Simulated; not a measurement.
# BGeO (quartet): PBE, BLYP, r2SCAN, B97M-V, PBE0, B3LYP, wB97M-V, B2PLYP over vertical spin and charge gaps, def2-QZVPP, part 2 of 3

Gaussian basis; def2-QZVPP, all electrons in the functionals, frozen cores in the correlation of double hybrids and RPA. The steps go on from the part before.

### Step 14. B97M-V, charge 0, quartet

Contents of in.yaml:

```yaml
crystal:
  periodic: [false, false, false]
  atoms:
    - {symbol: Ge, position_ang: [0.000000, 0.000000, 1.719100]}
    - {symbol: B, position_ang: [0.000000, 0.000000, -0.255500]}
    - {symbol: O, position_ang: [0.000000, 0.000000, -1.463600]}
basis:
  gaussian: {orbitals: "def2-QZVPP.json"}
magnetization: {spin_polarized: true, initial_magnetization: 3}
hamiltonian: {xc: {name: B97M-V}}
```

Started as:

```console
dft run in.yaml --threads 1 --pin off --events-out ev --progress --plain --max-ram 2393MiB
```

What it wrote, cut to the lines that bear on the results:

```text
Functional definition: B97M-V
  name "B97M-V"
  cite "Mardirossian & Head-Gordon, J. Chem. Phys. 142, 074111 (2015) doi:10.1063/1.4907719"
  cite "Becke, J. Chem. Phys. 107, 8554 (1997) doi:10.1063/1.475007"
  cite "Vydrov & Van Voorhis, J. Chem. Phys. 133, 244103 (2010) doi:10.1063/1.3521275"
  # Of w^i u^j: cxij and so on, Table III.
[...]
  gx(w, u) = cx00 + cx01*u + cx02*u^2 + (cx10 + cx11*u)*w
[...]
  gos(w, u) = cos00 + cos01*u + cos03*u^3 + cos10*w + cos32*w^3*u^2
[...]
      + integral(e_c_pw_mod_opposite_spin*gos(b97_w_opposite, b97_u_opposite)) + vv10(b, c)
872 factors; their error is unknown
[...]
mean field -59230.47188285 eV, -2176.6796938390 hartree, gradient 6.4e-5 eV, S^2 3.753145; 3 other end points of the search recorded, 0 dependent functions left out
reference -59230.47193910 eV, -2176.6796959060 hartree; 24, 21 occupied and 179, 182 virtual orbitals, 872 factors
Total energy: -59230.47193910 eV, -2176.6796959060 hartree
```

Run time: 49 s. Hardware: 1 thread of Arm Neoverse V2, shared host; peak memory 0.49 GiB.

From the report: ⟨S²⟩ of the determinant 3.753 (pure quartet: 3.75).

### Step 15. B97M-V, charge 0, doublet

in.yaml, as its differences from that of step 14:

```diff
@@ -8,3 +8,3 @@
   gaussian: {orbitals: "def2-QZVPP.json"}
-magnetization: {spin_polarized: true, initial_magnetization: 3}
+magnetization: {spin_polarized: true, initial_magnetization: 1}
 hamiltonian: {xc: {name: B97M-V}}
```

Launched as before.

What it wrote, cut to the lines that bear on the results:

```text
Functional definition: B97M-V
  name "B97M-V"
  cite "Mardirossian & Head-Gordon, J. Chem. Phys. 142, 074111 (2015) doi:10.1063/1.4907719"
  cite "Becke, J. Chem. Phys. 107, 8554 (1997) doi:10.1063/1.475007"
  cite "Vydrov & Van Voorhis, J. Chem. Phys. 133, 244103 (2010) doi:10.1063/1.3521275"
  # Of w^i u^j: cxij and so on, Table III.
[...]
  gx(w, u) = cx00 + cx01*u + cx02*u^2 + (cx10 + cx11*u)*w
[...]
  gos(w, u) = cos00 + cos01*u + cos03*u^3 + cos10*w + cos32*w^3*u^2
[...]
      + integral(e_c_pw_mod_opposite_spin*gos(b97_w_opposite, b97_u_opposite)) + vv10(b, c)
872 factors; their error is unknown
[...]
mean field -59232.21233309 eV, -2176.7436542057 hartree, gradient 4.7e-5 eV, S^2 0.753945; 2 other end points of the search recorded, 0 dependent functions left out
reference -59232.21238784 eV, -2176.7436562177 hartree; 23, 22 occupied and 180, 181 virtual orbitals, 872 factors
Total energy: -59232.21238784 eV, -2176.7436562177 hartree
```

Wall time 37 s (1 thread of Arm Neoverse V2, shared host); peak memory 0.47 GiB.

From the report: ⟨S²⟩ of the determinant 0.754 (pure doublet: 0.75).

From charge 0, quartet: -167.9 kJ/mol.

### Step 16. B97M-V, charge 1, triplet

in.yaml, as its differences from that of step 15:

```diff
@@ -8,3 +8,4 @@
   gaussian: {orbitals: "def2-QZVPP.json"}
-magnetization: {spin_polarized: true, initial_magnetization: 1}
+total_charge: 1
+magnetization: {spin_polarized: true, initial_magnetization: 2}
 hamiltonian: {xc: {name: B97M-V}}
```

Same command.

What it wrote, cut to the lines that bear on the results:

```text
Functional definition: B97M-V
  name "B97M-V"
  cite "Mardirossian & Head-Gordon, J. Chem. Phys. 142, 074111 (2015) doi:10.1063/1.4907719"
  cite "Becke, J. Chem. Phys. 107, 8554 (1997) doi:10.1063/1.475007"
  cite "Vydrov & Van Voorhis, J. Chem. Phys. 133, 244103 (2010) doi:10.1063/1.3521275"
  # Of w^i u^j: cxij and so on, Table III.
[...]
  gx(w, u) = cx00 + cx01*u + cx02*u^2 + (cx10 + cx11*u)*w
[...]
  gos(w, u) = cos00 + cos01*u + cos03*u^3 + cos10*w + cos32*w^3*u^2
[...]
      + integral(e_c_pw_mod_opposite_spin*gos(b97_w_opposite, b97_u_opposite)) + vv10(b, c)
872 factors; their error is unknown
[...]
mean field -59221.60640791 eV, -2176.3538936442 hartree, gradient 1.4e-5 eV, S^2 2.009769; 10 other end points of the search recorded, 0 dependent functions left out
reference -59221.60646747 eV, -2176.3538958330 hartree; 23, 21 occupied and 180, 182 virtual orbitals, 872 factors
Total energy: -59221.60646747 eV, -2176.3538958330 hartree
```

Run time: 2.5 min. Hardware: 1 thread of Arm Neoverse V2, shared host; peak memory 0.58 GiB.

From the report: ⟨S²⟩ of the determinant 2.010 (pure triplet: 2.00).

From charge 0, quartet: +855.4 kJ/mol.

### Step 17. B97M-V, charge 1, quintet

in.yaml, as its differences from that of step 16:

```diff
@@ -9,3 +9,3 @@
 total_charge: 1
-magnetization: {spin_polarized: true, initial_magnetization: 2}
+magnetization: {spin_polarized: true, initial_magnetization: 4}
 hamiltonian: {xc: {name: B97M-V}}
```

Launched as before.

What it wrote, cut to the lines that bear on the results:

```text
Functional definition: B97M-V
  name "B97M-V"
  cite "Mardirossian & Head-Gordon, J. Chem. Phys. 142, 074111 (2015) doi:10.1063/1.4907719"
  cite "Becke, J. Chem. Phys. 107, 8554 (1997) doi:10.1063/1.475007"
  cite "Vydrov & Van Voorhis, J. Chem. Phys. 133, 244103 (2010) doi:10.1063/1.3521275"
  # Of w^i u^j: cxij and so on, Table III.
[...]
  gx(w, u) = cx00 + cx01*u + cx02*u^2 + (cx10 + cx11*u)*w
[...]
  gos(w, u) = cos00 + cos01*u + cos03*u^3 + cos10*w + cos32*w^3*u^2
[...]
      + integral(e_c_pw_mod_opposite_spin*gos(b97_w_opposite, b97_u_opposite)) + vv10(b, c)
872 factors; their error is unknown
[...]
mean field -59218.27694898 eV, -2176.2315382851 hartree, gradient 2.1e-5 eV, S^2 6.005566; 3 other end points of the search recorded, 0 dependent functions left out
reference -59218.27700813 eV, -2176.2315404590 hartree; 24, 20 occupied and 179, 183 virtual orbitals, 872 factors
Total energy: -59218.27700813 eV, -2176.2315404590 hartree
```

Run time: 58 s. Hardware: 1 thread of Arm Neoverse V2, shared host; peak memory 0.49 GiB.

From the report: ⟨S²⟩ of the determinant 6.006 (pure quintet: 6.00).

From charge 0, quartet: +1176.6 kJ/mol.

### Step 18. PBE0, charge 0, quartet

in.yaml, as its differences from that of step 17:

```diff
@@ -8,4 +8,4 @@
   gaussian: {orbitals: "def2-QZVPP.json"}
-total_charge: 1
-magnetization: {spin_polarized: true, initial_magnetization: 4}
-hamiltonian: {xc: {name: B97M-V}}
+magnetization: {spin_polarized: true, initial_magnetization: 3}
+hamiltonian: {xc: {name: PBE0}}
+output: {orbitals: {seedname: orbitals}}
```

Launched as before.

What it wrote, cut to the lines that bear on the results:

```text
Functional definition: PBE0
  name "PBE0"
  cite "Adamo & Barone, J. Chem. Phys. 110, 6158 (1999) doi:10.1063/1.478522"
  cite "Perdew, Burke & Ernzerhof, Phys. Rev. Lett. 77, 3865 (1996) doi:10.1103/PhysRevLett.77.3865"
  parent pbe
[...]
919 factors; their error is unknown
[...]
mean field -59231.46005231 eV, -2176.7160083967 hartree, gradient 1.1e-5 eV, S^2 3.751895; 0 other end points of the search recorded, 0 dependent functions left out
reference -59231.46008077 eV, -2176.7160094425 hartree; 24, 21 occupied and 179, 182 virtual orbitals, 919 factors
Total energy: -59231.46008077 eV, -2176.7160094425 hartree
```

Run time: 11 s. Hardware: 1 thread of Arm Neoverse V2, shared host; peak memory 0.44 GiB.

From the report: ⟨S²⟩ of the determinant 3.752 (pure quartet: 3.75).

### Step 19. PBE0, charge 0, doublet

in.yaml, as its differences from that of step 18:

```diff
@@ -8,3 +8,3 @@
   gaussian: {orbitals: "def2-QZVPP.json"}
-magnetization: {spin_polarized: true, initial_magnetization: 3}
+magnetization: {spin_polarized: true, initial_magnetization: 1}
 hamiltonian: {xc: {name: PBE0}}
```

Same command.

What it wrote, cut to the lines that bear on the results:

```text
Functional definition: PBE0
  name "PBE0"
  cite "Adamo & Barone, J. Chem. Phys. 110, 6158 (1999) doi:10.1063/1.478522"
  cite "Perdew, Burke & Ernzerhof, Phys. Rev. Lett. 77, 3865 (1996) doi:10.1103/PhysRevLett.77.3865"
  parent pbe
[...]
919 factors; their error is unknown
[...]
mean field -59233.00572119 eV, -2176.7728106803 hartree, gradient 1.9e-5 eV, S^2 0.754340; 1 other end points of the search recorded, 0 dependent functions left out
reference -59233.00574921 eV, -2176.7728117100 hartree; 23, 22 occupied and 180, 181 virtual orbitals, 919 factors
Total energy: -59233.00574921 eV, -2176.7728117100 hartree
```

It took 13 s on 1 thread of Arm Neoverse V2, shared host; peak memory 0.45 GiB.

From the report: ⟨S²⟩ of the determinant 0.754 (pure doublet: 0.75).

From charge 0, quartet: -149.1 kJ/mol.

### Step 20. PBE0, charge 1, triplet

in.yaml, as its differences from that of step 19:

```diff
@@ -8,3 +8,4 @@
   gaussian: {orbitals: "def2-QZVPP.json"}
-magnetization: {spin_polarized: true, initial_magnetization: 1}
+total_charge: 1
+magnetization: {spin_polarized: true, initial_magnetization: 2}
 hamiltonian: {xc: {name: PBE0}}
```

Same command.

What it wrote, cut to the lines that bear on the results:

```text
Functional definition: PBE0
  name "PBE0"
  cite "Adamo & Barone, J. Chem. Phys. 110, 6158 (1999) doi:10.1063/1.478522"
  cite "Perdew, Burke & Ernzerhof, Phys. Rev. Lett. 77, 3865 (1996) doi:10.1103/PhysRevLett.77.3865"
  parent pbe
[...]
919 factors; their error is unknown
[...]
mean field -59222.39754157 eV, -2176.3829672699 hartree, gradient 5.2e-5 eV, S^2 2.009203; 0 other end points of the search recorded, 0 dependent functions left out
reference -59222.39757320 eV, -2176.3829684324 hartree; 23, 21 occupied and 180, 182 virtual orbitals, 919 factors
Total energy: -59222.39757320 eV, -2176.3829684324 hartree
```

It took 12 s on 1 thread of Arm Neoverse V2, shared host; peak memory 0.45 GiB.

From the report: ⟨S²⟩ of the determinant 2.009 (pure triplet: 2.00).

From charge 0, quartet: +874.4 kJ/mol.

### Step 21. PBE0, charge 1, quintet

in.yaml, as its differences from that of step 20:

```diff
@@ -9,3 +9,3 @@
 total_charge: 1
-magnetization: {spin_polarized: true, initial_magnetization: 2}
+magnetization: {spin_polarized: true, initial_magnetization: 4}
 hamiltonian: {xc: {name: PBE0}}
```

Launched as before.

What it wrote, cut to the lines that bear on the results:

```text
Functional definition: PBE0
  name "PBE0"
  cite "Adamo & Barone, J. Chem. Phys. 110, 6158 (1999) doi:10.1063/1.478522"
  cite "Perdew, Burke & Ernzerhof, Phys. Rev. Lett. 77, 3865 (1996) doi:10.1103/PhysRevLett.77.3865"
  parent pbe
[...]
919 factors; their error is unknown
[...]
mean field -59219.14070246 eV, -2176.2632806400 hartree, gradient 3.9e-5 eV, S^2 6.004834; 2 other end points of the search recorded, 0 dependent functions left out
reference -59219.14073308 eV, -2176.2632817653 hartree; 24, 20 occupied and 179, 183 virtual orbitals, 919 factors
Total energy: -59219.14073308 eV, -2176.2632817653 hartree
```

It took 23 s on 1 thread of Arm Neoverse V2, shared host; peak memory 0.5 GiB.

From the report: ⟨S²⟩ of the determinant 6.005 (pure quintet: 6.00).

From charge 0, quartet: +1188.6 kJ/mol.

### Step 22. B3LYP, charge 0, quartet

Contents of in.yaml:

```yaml
crystal:
  periodic: [false, false, false]
  atoms:
    - {symbol: Ge, position_ang: [0.000000, 0.000000, 1.719100]}
    - {symbol: B, position_ang: [0.000000, 0.000000, -0.255500]}
    - {symbol: O, position_ang: [0.000000, 0.000000, -1.463600]}
basis:
  gaussian: {orbitals: "def2-QZVPP.json"}
magnetization: {spin_polarized: true, initial_magnetization: 3}
hamiltonian: {xc: {name: B3LYP}}
```

Same command.

What it wrote, cut to the lines that bear on the results:

```text
Functional definition: B3LYP
  name "B3LYP"
  cite "Stephens, Devlin, Chabalowski & Frisch, J. Phys. Chem. 98, 11623 (1994) doi:10.1021/j100096a001"
  cite "Becke, Phys. Rev. A 38, 3098 (1988) doi:10.1103/PhysRevA.38.3098"
  cite "Lee, Yang & Parr, Phys. Rev. B 37, 785 (1988) doi:10.1103/PhysRevB.37.785"
  cite "Vosko, Wilk & Nusair, Can. J. Phys. 58, 1200 (1980) doi:10.1139/p80-159"
[...]
919 factors; their error is unknown
[...]
mean field -59242.99745405 eV, -2177.1400000904 hartree, gradient 2.7e-5 eV, S^2 3.751703; 0 other end points of the search recorded, 0 dependent functions left out
reference -59242.99765377 eV, -2177.1400074301 hartree; 24, 21 occupied and 179, 182 virtual orbitals, 919 factors
Total energy: -59242.99765377 eV, -2177.1400074301 hartree
```

Run time: 12 s. Hardware: 1 thread of Arm Neoverse V2, shared host; peak memory 0.44 GiB.

From the report: ⟨S²⟩ of the determinant 3.752 (pure quartet: 3.75).

### Step 23. B3LYP, charge 0, doublet

in.yaml, as its differences from that of step 22:

```diff
@@ -8,3 +8,3 @@
   gaussian: {orbitals: "def2-QZVPP.json"}
-magnetization: {spin_polarized: true, initial_magnetization: 3}
+magnetization: {spin_polarized: true, initial_magnetization: 1}
 hamiltonian: {xc: {name: B3LYP}}
```

Launched as before.

What it wrote, cut to the lines that bear on the results:

```text
Functional definition: B3LYP
  name "B3LYP"
  cite "Stephens, Devlin, Chabalowski & Frisch, J. Phys. Chem. 98, 11623 (1994) doi:10.1021/j100096a001"
  cite "Becke, Phys. Rev. A 38, 3098 (1988) doi:10.1103/PhysRevA.38.3098"
  cite "Lee, Yang & Parr, Phys. Rev. B 37, 785 (1988) doi:10.1103/PhysRevB.37.785"
  cite "Vosko, Wilk & Nusair, Can. J. Phys. 58, 1200 (1980) doi:10.1139/p80-159"
[...]
919 factors; their error is unknown
[...]
mean field -59244.82272685 eV, -2177.2070776286 hartree, gradient 3.1e-5 eV, S^2 0.752880; 2 other end points of the search recorded, 0 dependent functions left out
reference -59244.82292970 eV, -2177.2070850831 hartree; 23, 22 occupied and 180, 181 virtual orbitals, 919 factors
Total energy: -59244.82292970 eV, -2177.2070850831 hartree
```

Run time: 18 s. Hardware: 1 thread of Arm Neoverse V2, shared host; peak memory 0.46 GiB.

From the report: ⟨S²⟩ of the determinant 0.753 (pure doublet: 0.75).

From charge 0, quartet: -176.1 kJ/mol.

### Step 24. B3LYP, charge 1, triplet

in.yaml, as its differences from that of step 23:

```diff
@@ -8,3 +8,4 @@
   gaussian: {orbitals: "def2-QZVPP.json"}
-magnetization: {spin_polarized: true, initial_magnetization: 1}
+total_charge: 1
+magnetization: {spin_polarized: true, initial_magnetization: 2}
 hamiltonian: {xc: {name: B3LYP}}
```

Same command.

What it wrote, cut to the lines that bear on the results:

```text
Functional definition: B3LYP
  name "B3LYP"
  cite "Stephens, Devlin, Chabalowski & Frisch, J. Phys. Chem. 98, 11623 (1994) doi:10.1021/j100096a001"
  cite "Becke, Phys. Rev. A 38, 3098 (1988) doi:10.1103/PhysRevA.38.3098"
  cite "Lee, Yang & Parr, Phys. Rev. B 37, 785 (1988) doi:10.1103/PhysRevB.37.785"
  cite "Vosko, Wilk & Nusair, Can. J. Phys. 58, 1200 (1980) doi:10.1139/p80-159"
[...]
919 factors; their error is unknown
[...]
mean field -59234.07379270 eV, -2176.8120615843 hartree, gradient 2.1e-5 eV, S^2 2.005887; 3 other end points of the search recorded, 0 dependent functions left out
reference -59234.07400521 eV, -2176.8120693941 hartree; 23, 21 occupied and 180, 182 virtual orbitals, 919 factors
Total energy: -59234.07400521 eV, -2176.8120693941 hartree
```

Run time: 21 s. Hardware: 1 thread of Arm Neoverse V2, shared host; peak memory 0.45 GiB.

From the report: ⟨S²⟩ of the determinant 2.006 (pure triplet: 2.00).

From charge 0, quartet: +861.0 kJ/mol.

### Step 25. B3LYP, charge 1, quintet

in.yaml, as its differences from that of step 24:

```diff
@@ -9,3 +9,3 @@
 total_charge: 1
-magnetization: {spin_polarized: true, initial_magnetization: 2}
+magnetization: {spin_polarized: true, initial_magnetization: 4}
 hamiltonian: {xc: {name: B3LYP}}
```

Launched as before.

What it wrote, cut to the lines that bear on the results:

```text
Functional definition: B3LYP
  name "B3LYP"
  cite "Stephens, Devlin, Chabalowski & Frisch, J. Phys. Chem. 98, 11623 (1994) doi:10.1021/j100096a001"
  cite "Becke, Phys. Rev. A 38, 3098 (1988) doi:10.1103/PhysRevA.38.3098"
  cite "Lee, Yang & Parr, Phys. Rev. B 37, 785 (1988) doi:10.1103/PhysRevB.37.785"
  cite "Vosko, Wilk & Nusair, Can. J. Phys. 58, 1200 (1980) doi:10.1139/p80-159"
[...]
919 factors; their error is unknown
[...]
mean field -59230.54636668 eV, -2176.6824310692 hartree, gradient 1.3e-5 eV, S^2 6.003953; 2 other end points of the search recorded, 0 dependent functions left out
reference -59230.54656352 eV, -2176.6824383030 hartree; 24, 20 occupied and 179, 183 virtual orbitals, 919 factors
Total energy: -59230.54656352 eV, -2176.6824383030 hartree
```

Run time: 25 s. Hardware: 1 thread of Arm Neoverse V2, shared host; peak memory 0.5 GiB.

From the report: ⟨S²⟩ of the determinant 6.004 (pure quintet: 6.00).

From charge 0, quartet: +1201.3 kJ/mol.

[end of part 2 of 3]
